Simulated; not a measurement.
# C₂H₁₀BN: single points with varied inputs, part 2 of 2

Gaussian basis; the settings change from run to run. Earlier steps stand in the parts before.

### Step 6. revPBE0/def2-mTZVP

The input, in.yaml:

```yaml
crystal:
  periodic: [false, false, false]
  atoms:
    - {symbol: C, position_ang: [-1.375788, 0.607063, -0.352690]}
    - {symbol: B, position_ang: [0.130485, 0.047793, -0.457451]}
    - {symbol: C, position_ang: [1.218792, 0.851244, 0.415857]}
    - {symbol: N, position_ang: [0.086750, -1.484946, 0.177154]}
    - {symbol: H, position_ang: [-2.115303, 0.000055, -0.891047]}
    - {symbol: H, position_ang: [-1.727289, 0.703921, 0.684810]}
    - {symbol: H, position_ang: [-1.434834, 1.609956, -0.786845]}
    - {symbol: H, position_ang: [0.490379, -0.151518, -1.609077]}
    - {symbol: H, position_ang: [0.931375, 0.953943, 1.472357]}
    - {symbol: H, position_ang: [2.223091, 0.408445, 0.393871]}
    - {symbol: H, position_ang: [1.329704, 1.870192, 0.032173]}
    - {symbol: H, position_ang: [-0.204233, -1.459064, 1.151012]}
    - {symbol: H, position_ang: [1.003084, -1.919200, 0.132257]}
    - {symbol: H, position_ang: [-0.569213, -2.067285, -0.333580]}
basis:
  gaussian: {orbitals: def2-mTZVP}
hamiltonian: {xc: {name: revPBE0}}
output: {forces: true}
```

On the command line:

```console
$ dft run in.yaml --threads 4 --pin off --events-out ev --progress --plain --max-ram 10444MiB
```

The log of the run, shortened:

```text
Functional definition: revPBE0
  name "revPBE0"
  cite "Zhang & Yang, Phys. Rev. Lett. 80, 890 (1998) doi:10.1103/PhysRevLett.80.890"
  cite "Adamo & Barone, J. Chem. Phys. 110, 6158 (1999) doi:10.1063/1.478522"
  cite "Perdew, Burke & Ernzerhof, Phys. Rev. Lett. 77, 3865 (1996) doi:10.1103/PhysRevLett.77.3865"
[...]
1046 factors; integrals over basis functions are off by at most 1.1e-3 eV
[...]
mean field -4403.75017866 eV, -161.8348340968 hartree, gradient 3.6e-5 eV, S^2 0.000000; 0 other end points of the search recorded, 0 dependent functions left out
[...]
reference -4403.75022149 eV, -161.8348356706 hartree; 17, 17 occupied and 89, 89 virtual orbitals, 1046 factors
Total energy: -4403.75022149 eV, -161.8348356706 hartree
Atom 0 at    -1.375788     0.607063    -0.352690 Å, force    -0.043452     0.021445    -0.000330 eV/Å
[...]
Atom 4 at    -2.115303     0.000055    -0.891047 Å, force    -0.053878    -0.002175    -0.018983 eV/Å
Atom 5 at    -1.727289     0.703921     0.684810 Å, force    -0.048074     0.018878     0.025633 eV/Å
Atom 6 at    -1.434834     1.609956    -0.786845 Å, force    -0.026655     0.033436    -0.013250 eV/Å
Atom 7 at     0.490379    -0.151518    -1.609077 Å, force     0.006024     0.004009    -0.021683 eV/Å
Atom 8 at     0.931375     0.953943     1.472357 Å, force     0.022372     0.025719     0.046371 eV/Å
Atom 9 at     2.223091     0.408445     0.393871 Å, force     0.055019     0.008063     0.013181 eV/Å
Atom 10 at     1.329704     1.870192     0.032173 Å, force     0.023362     0.038202     0.001737 eV/Å
Atom 11 at    -0.204233    -1.459064     1.151012 Å, force    -0.009911    -0.064925     0.054362 eV/Å
Atom 12 at     1.003084    -1.919200     0.132257 Å, force     0.031245    -0.078978     0.018186 eV/Å
Atom 13 at    -0.569213    -2.067285    -0.333580 Å, force    -0.022072    -0.083893     0.002198 eV/Å
Dipole moment:    -0.021323    -0.955051     0.375443 e Å
```

Run time: 1.2 s. Hardware: 4 threads of Intel Xeon Platinum 8488C, shared host.

Largest force 0.119 eV/Å, dipole 4.93 D.

### Step 7. SPW92/def2-mTZVP

in.yaml, as its differences from that of step 6:

```diff
@@ -19,3 +19,3 @@
   gaussian: {orbitals: def2-mTZVP}
-hamiltonian: {xc: {name: revPBE0}}
+hamiltonian: {xc: {name: SPW92}}
 output: {forces: true}
```

Launched as before.

The log of the run, shortened:

```text
Functional definition: SPW92
  name "SPW92"
  cite "Dirac, Proc. Camb. Phil. Soc. 26, 376 (1930) doi:10.1017/S0305004100016108"
  cite "Slater, Phys. Rev. 81, 385 (1951) doi:10.1103/PhysRev.81.385"
  cite "Perdew & Wang, Phys. Rev. B 45, 13244 (1992) doi:10.1103/PhysRevB.45.13244"
[...]
1120 factors; their error is unknown
[...]
mean field -4363.54992076 eV, -160.3575018674 hartree, gradient 3.4e-5 eV, S^2 0.000000; 0 other end points of the search recorded, 0 dependent functions left out
[...]
reference -4363.54996332 eV, -160.3575034318 hartree; 17, 17 occupied and 89, 89 virtual orbitals, 1120 factors
Total energy: -4363.54996332 eV, -160.3575034318 hartree
Atom 0 at    -1.375788     0.607063    -0.352690 Å, force     0.585461    -0.296994    -0.008530 eV/Å
Atom 1 at     0.130485     0.047793    -0.457451 Å, force    -0.100409    -0.065547     0.359269 eV/Å
[...]
Atom 4 at    -2.115303     0.000055    -0.891047 Å, force    -0.211860    -0.147267    -0.156346 eV/Å
Atom 5 at    -1.727289     0.703921     0.684810 Å, force    -0.094904     0.044739     0.294949 eV/Å
Atom 6 at    -1.434834     1.609956    -0.786845 Å, force    -0.022146     0.275841    -0.117487 eV/Å
Atom 7 at     0.490379    -0.151518    -1.609077 Å, force     0.039379    -0.016261    -0.127835 eV/Å
Atom 8 at     0.931375     0.953943     1.472357 Å, force    -0.088931     0.045446     0.296595 eV/Å
Atom 9 at     2.223091     0.408445     0.393871 Å, force     0.284285    -0.100557    -0.009504 eV/Å
Atom 10 at     1.329704     1.870192     0.032173 Å, force     0.034317     0.281225    -0.100573 eV/Å
Atom 11 at    -0.204233    -1.459064     1.151012 Å, force    -0.175579     0.042222     0.579429 eV/Å
Atom 12 at     1.003084    -1.919200     0.132257 Å, force     0.533541    -0.235133    -0.026696 eV/Å
Atom 13 at    -0.569213    -2.067285    -0.333580 Å, force    -0.384747    -0.321529    -0.298943 eV/Å
Dipole moment:    -0.020568    -0.937442     0.367302 e Å
```

Run time: 0.55 s. Hardware: 4 threads of Intel Xeon Platinum 8488C, shared host.

Largest force 0.963 eV/Å, dipole 4.84 D.

### Step 8. wB97X/pcseg-2

Options: charge +1, multiplicity 2, the search for lower states set to full.

in.yaml, as its differences from that of step 7:

```diff
@@ -18,4 +18,7 @@
 basis:
-  gaussian: {orbitals: def2-mTZVP}
-hamiltonian: {xc: {name: SPW92}}
+  gaussian: {orbitals: pcseg-2}
+total_charge: 1
+magnetization: {spin_polarized: true, initial_magnetization: 1}
+hamiltonian: {xc: {name: wB97X}}
+scf: {lower_state_search: full}
 output: {forces: true}
```

Same command.

The log of the run, shortened:

```text
Functional definition: wB97X
  name "wB97X"
  cite "Chai & Head-Gordon, J. Chem. Phys. 128, 084106 (2008) doi:10.1063/1.2834918"
  cite "Becke, J. Chem. Phys. 107, 8554 (1997) doi:10.1063/1.475007"
[...]
  # The coefficients of nought are those of the uniform gas.
[...]
      + exact_x_lr(omega)
[...]
      + integral(e_c_pw_opposite_spin*poly(b97_u_opposite, 1, cos1, cos2, cos3, cos4))
1170 factors; their error is unknown
362 factors; integrals over basis functions are off by at most 6.0e-6 eV
[...]
mean field -4395.27351330 eV, -161.5233223902 hartree, gradient 2.1e-6 eV, S^2 0.756135; 4 other end points of the search recorded, 0 dependent functions left out
[...]
reference -4395.27347621 eV, -161.5233210273 hartree; 17, 16 occupied and 243, 244 virtual orbitals, 1170 factors
Total energy: -4395.27347621 eV, -161.5233210273 hartree
[...]
Atom 4 at    -2.115303     0.000055    -0.891047 Å, force    -0.056082     0.225880     0.190387 eV/Å
Atom 5 at    -1.727289     0.703921     0.684810 Å, force     0.665252    -0.490041     0.249247 eV/Å
Atom 6 at    -1.434834     1.609956    -0.786845 Å, force     0.139549    -0.173635    -0.079084 eV/Å
Atom 7 at     0.490379    -0.151518    -1.609077 Å, force     0.306413     0.839439    -1.302265 eV/Å
Atom 8 at     0.931375     0.953943     1.472357 Å, force    -0.598230    -0.608834    -0.125212 eV/Å
Atom 9 at     2.223091     0.408445     0.393871 Å, force    -0.095235     0.222228     0.178846 eV/Å
Atom 10 at     1.329704     1.870192     0.032173 Å, force    -0.042406    -0.190692    -0.132942 eV/Å
Atom 11 at    -0.204233    -1.459064     1.151012 Å, force     0.003446    -0.080071     0.014081 eV/Å
Atom 12 at     1.003084    -1.919200     0.132257 Å, force     0.035148    -0.141011     0.115717 eV/Å
Atom 13 at    -0.569213    -2.067285    -0.333580 Å, force    -0.067336    -0.150574     0.085165 eV/Å
Dipole moment:     0.047170    -0.698911     0.062610 e Å
```

Run time: 48 s. Hardware: 4 threads of Intel Xeon Platinum 8488C, shared host; peak memory 1.3 GiB.

Largest force 5.110 eV/Å, ⟨S²⟩ 0.756.

### Step 9. r2SCAN0/def2-SVPD

This run has unrestricted orbitals, D3(BJ) with three-body dispersion, relativity set to scalar, high accuracy, the search for lower states set to full.

in.yaml, as its differences from that of step 8:

```diff
@@ -18,7 +18,6 @@
 basis:
-  gaussian: {orbitals: pcseg-2}
-total_charge: 1
-magnetization: {spin_polarized: true, initial_magnetization: 1}
-hamiltonian: {xc: {name: wB97X}}
+  gaussian: {orbitals: def2-SVPD}
+magnetization: {spin_polarized: true, initial_magnetization: 0}
+hamiltonian: {xc: {name: r2SCAN0}, dispersion: d3bjatm, pseudopotentials: {relativity: scalar}}
+accuracy: high
 scf: {lower_state_search: full}
-output: {forces: true}
```

The command is unchanged.

The log of the run, shortened:

```text
Functional definition: r2SCAN0
  name "r2SCAN0"
  cite "Bursch, Neugebauer, Ehlert & Grimme, J. Chem. Phys. 156, 134105 (2022) doi:10.1063/5.0086040"
  cite "Furness, Kaplan, Ning, Perdew & Sun, J. Phys. Chem. Lett. 11, 8208 (2020) doi:10.1021/acs.jpclett.0c02405"
  cite "Furness, Kaplan, Ning, Perdew & Sun, J. Phys. Chem. Lett. 11, 9248 (2020) doi:10.1021/acs.jpclett.0c03077"
  parent r2scan
[...]
3316 factors; integrals over basis functions are off by at most 3.5e-9 eV
[...]
mean field -4399.89547116 eV, -161.6931762087 hartree, gradient 6.4e-8 eV, S^2 0.000000; 0 other end points of the search recorded, 0 dependent functions left out
reference -4399.89547407 eV, -161.6931763156 hartree; 17, 17 occupied and 143, 143 virtual orbitals, 3316 factors
Total energy: -4399.97423766 eV, -161.6960708243 hartree
Relativity: scalar
```

It took 9.5 s on 4 threads of Intel Xeon Platinum 8488C, shared host; peak memory 1.2 GiB.

⟨S²⟩ 0.000.

### Step 10. B2GP-PLYP/def2-TZVP

Options: unrestricted orbitals, atoms shaken by 0.15 Å.

The input, in.yaml:

```yaml
crystal:
  periodic: [false, false, false]
  atoms:
    - {symbol: C, position_ang: [-1.402442, 0.586736, -0.469587]}
    - {symbol: B, position_ang: [0.084023, -0.067433, -0.553117]}
    - {symbol: C, position_ang: [1.352005, 0.723026, 0.448619]}
    - {symbol: N, position_ang: [0.220769, -1.546275, 0.207298]}
    - {symbol: H, position_ang: [-2.068444, 0.134028, -0.871283]}
    - {symbol: H, position_ang: [-1.585158, 0.651556, 0.864870]}
    - {symbol: H, position_ang: [-1.361866, 1.534387, -1.027809]}
    - {symbol: H, position_ang: [0.552380, -0.101748, -1.579907]}
    - {symbol: H, position_ang: [0.867638, 0.942597, 1.310066]}
    - {symbol: H, position_ang: [2.257746, 0.358067, 0.577069]}
    - {symbol: H, position_ang: [1.464402, 1.698016, -0.000424]}
    - {symbol: H, position_ang: [-0.146540, -1.210561, 1.056387]}
    - {symbol: H, position_ang: [0.945463, -1.854574, 0.012153]}
    - {symbol: H, position_ang: [-0.612130, -1.871417, -0.396183]}
basis:
  gaussian: {orbitals: def2-TZVP}
magnetization: {spin_polarized: true, initial_magnetization: 0}
hamiltonian: {xc: {name: B2GP-PLYP}}
```

Launched as before.

The log of the run, shortened:

```text
Functional definition: B2GP-PLYP
  name "B2GP-PLYP"
  cite "Karton, Tarnopolsky, Lamère, Schatz & Martin, J. Phys. Chem. A 112, 12868 (2008) doi:10.1021/jp801805p"
  cite "Becke, Phys. Rev. A 38, 3098 (1988) doi:10.1103/PhysRevA.38.3098"
  cite "Lee, Yang & Parr, Phys. Rev. B 37, 785 (1988) doi:10.1103/PhysRevB.37.785"
[...]
1284 factors; integrals over basis functions are off by at most 1.1e-3 eV
[...]
mean field -4387.93864812 eV, -161.2537710668 hartree, gradient 3.2e-6 eV, S^2 0.000000; 0 other end points of the search recorded, 0 dependent functions left out
4 core orbitals not correlated: weight in the atoms' cores, before any rotation towards them, 1.000 or more for the frozen orbitals, at most 0.000 for the correlated occupied ones
reference -4387.93877723 eV, -161.2537758116 hartree; 13, 13 occupied and 167, 167 virtual orbitals, 1284 factors
second order -21.62387515 eV of doubles, -0.00000000 eV of singles
Total energy: -4395.72337229 eV, -161.5398544033 hartree
```

It took 3 s on 4 threads of Intel Xeon Platinum 8488C, shared host.

⟨S²⟩ 0.000.

### Step 11. The runs in one table

| level | charge | multiplicity | geometry | functions | energy (eV) | time |
| --- | --- | --- | --- | --- | --- | --- |
| r2SCAN50/x2c-TZVPPall | 0 | 1 | relaxed | 264 | -4404.543 | 2.2 s |
| B3LYP5/pcseg-2 | 0 | 1 | scaled | 260 | -4402.658 | 2.5 s |
| wB97X/6-31G | 1 | 2 | relaxed | 56 | -4392.466 | 4.5 s |
| wPBEh/6-31++G** | -1 | 2 | relaxed | 136 | -4399.485 | 12 s |
| revPBE0/def2-mTZVP | 0 | 1 | relaxed | 106 | -4403.750 | 1.2 s |
| SPW92/def2-mTZVP | 0 | 1 | relaxed | 106 | -4363.550 | 0.55 s |
| wB97X/pcseg-2 | 1 | 2 | relaxed | 260 | -4395.273 | 48 s |
| r2SCAN0/def2-SVPD | 0 | 1 | relaxed | 160 | -4399.974 | 9.5 s |
| B2GP-PLYP/def2-TZVP | 0 | 1 | shaken | 184 | -4395.723 | 3 s |

### Step 12. Results

This closing draws on all 2 parts.

| quantity | value |
| --- | --- |
| runs | 9 |
| quickest | SPW92/def2-mTZVP, 0.55 s |
| slowest | wB97X/pcseg-2, 48 s |
| spread of total energies, same state and geometry | 41.0 eV |
| dipole, same state and geometry | 4.84 to 4.93 D |

What this shows: Run time spans a factor of 87, from SPW92/def2-mTZVP to wB97X/pcseg-2. The jobs differ in tasks and options as well as level. Total energies at one charge and spin differ by 41 eV between levels, so only differences within one level mean anything. At the PBE0-D4/def2-TZVP geometry and in the same state, the sound runs without point charges leave forces up to 0.96 eV/Å (SPW92/def2-mTZVP), against 1.9 eV/Å where the atoms were moved.
